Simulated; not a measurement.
# Rb2LiSb2O4: a trial structure relaxed, part 2 of 2

Aim: relax Rb2LiSb2O4 from this start, structure listed in a database for this formula (C2, No. 5), and see where it ends.

DFT PBE, scalar-relativistic, plane waves, PAW. The steps go on from the part before.

## 4. Changing settings: n_extra_bands 1

Contents of input.yaml:

```yaml
crystal:
  lattice:
    - [3.2965016699, -4.918068876, -0.0190168236]
    - [3.2965016699, 4.918068876, -0.0190168236]
    - [-3.205430201, 0.0, 6.3626056062]
  atoms:
    - { symbol: Rb, position: [0.0650203664, 0.9349796336, 0.0] }
    - { symbol: Rb, position: [0.8997386138, 0.1002613862, 0.5] }
    - { symbol: Li, position: [0.3748163659, 0.6251836341, 0.0] }
    - { symbol: Sb, position: [0.3095061928, 0.6904938072, 0.5] }
    - { symbol: Sb, position: [0.6976714002, 0.3023285998, 0.0] }
    - { symbol: O, position: [0.6197092717, 0.9772763554, 0.0549288086] }
    - { symbol: O, position: [0.0227236446, 0.3802907283, 0.9450711914] }
    - { symbol: O, position: [0.9331620443, 0.5733908998, 0.3441406385] }
    - { symbol: O, position: [0.4266091002, 0.0668379557, 0.6558593615] }
basis:
  ecutwfc: 420
kpoints:
  mp_grid: { grid: [8, 8, 6] }
hamiltonian:
  xc: pbe
scf:
  occupations: { method: gaussian, width: 0.1 }
  n_extra_bands: 1
output:
  forces: true
  eigenvalues: true
  stress: true
```

Launch:

```console
$ dft run input.yaml --threads 1 --pin off --max-ram 2560MiB --backend cpu --events-out ev --progress --plain --runs-dir out
```

Log, cut to the lines that bear on the results:

```text
Warning: RAYON_NUM_THREADS=1 ignored (pool sized by the plan → 1); use --threads N
scf.n_extra_bands = 1 over 38 filled bands (N_el = 75.0): the run solves 39 bands
[...]
Pseudopotentials: kind: paw
Pseudopotential: Rb, paw, valence charge 9, recommended cutoff 420 eV (normal), Rb.paw
Pseudopotential: Li, paw, valence charge 3, recommended cutoff 420 eV (normal), Li.paw
Pseudopotential: Sb, paw, valence charge 15, recommended cutoff 420 eV (normal), Sb.paw
Pseudopotential: O, paw, valence charge 6, recommended cutoff 420 eV (normal), O.paw
Functional definition: PBE
[...]
Crystal: 9 atoms, lattice volume = 205.707 Å³
Basis set: ecut = 420 eV, 4019 PW (Γ), exchange–correlation on 80×80×96 points (8 copies of the dense FFT grid, shifted against one another)
Bands: 39, of which v1, the nominal top of the filled ones, is band 38 counted from 1 (37 counted from 0)
Symmetry: 2 space group operations
[...]
SCF converged after 11 iterations
Free energy (F): -21979.713721 eV
[...]
E sigma→0 (E₀):  -21979.698364 eV
Entropy (-TS):   -0.030713 eV (-3.413 meV/atom)
Fermi energy:    5.761991 eV
[...]
--- Forces (eV/Å), atoms counted from 1 ---
  atom   1  Rb    -0.00000000    -0.00016215    -0.00000000
  atom   2  Rb    -0.00000000     0.00040312    -0.00000000
  atom   3  Li    -0.00000000     0.00025152    -0.00000000
  atom   4  Sb    -0.00000000     0.00051000    -0.00000000
  atom   5  Sb     0.00000000    -0.00025624     0.00000000
  atom   6  O     -0.00021244     0.00000855    -0.00019588
  atom   7  O      0.00021244     0.00000855     0.00019588
  atom   8  O      0.00023543    -0.00032538    -0.00107014
[...]
--- Stress (GPa, compression-positive) ---
       -0.004279      -0.000000      -0.003828
       -0.000000      -0.001850      -0.000000
       -0.003827      -0.000000       0.011317
  P = ⅓ Tr σ = 0.0017 GPa (0.017 kbar)
--- Band table (eV; the first three rows and the last of 114) ---
[...]
```

Run time: 91 s. Hardware: 1 thread of Arm Neoverse V2, shared host; peak memory 0.86 GiB.

```
    run     ending  energy change  pressure (GPa)  gap (eV)  force (eV/Å)  cycles    time
 step 3  converged              0             0.0      0.00          0.00       -  30 min
variant  converged   0.0 meV/atom             0.0      0.00          0.00      11    91 s
```

With the changed band count the energy agrees within 0.5 meV/atom.

## 5. Results

This closing draws on all 2 parts. Changes of volume or cell count from the first structure of part 1.

Formation energies count from the elements, computed with the same settings in runs not shown here.

```
                          quantity                                                                       value
               cell (conventional)  a = 6.593 Å, b = 9.836 Å, c = 7.124 Å, α = 90.00°, β = 117.07°, γ = 90.00°
                       space group                                                                  C2 (No. 5)
                            volume                                                               22.86 Å³/atom
                   gap on the mesh                                                                none (metal)
formation energy from the elements                                                              -1.274 eV/atom
```

What this shows: The space group stayed C2, and from the first guess the volume went from 21.72 to 22.86 Å³/atom. With -1.27 eV/atom it lies under the elements, which doesn't yet make it stable against other compounds of them. Spin-orbit coupling is left out for Sb. The final runs have no spin polarisation, so no magnetic state was tried and one may lie lower.
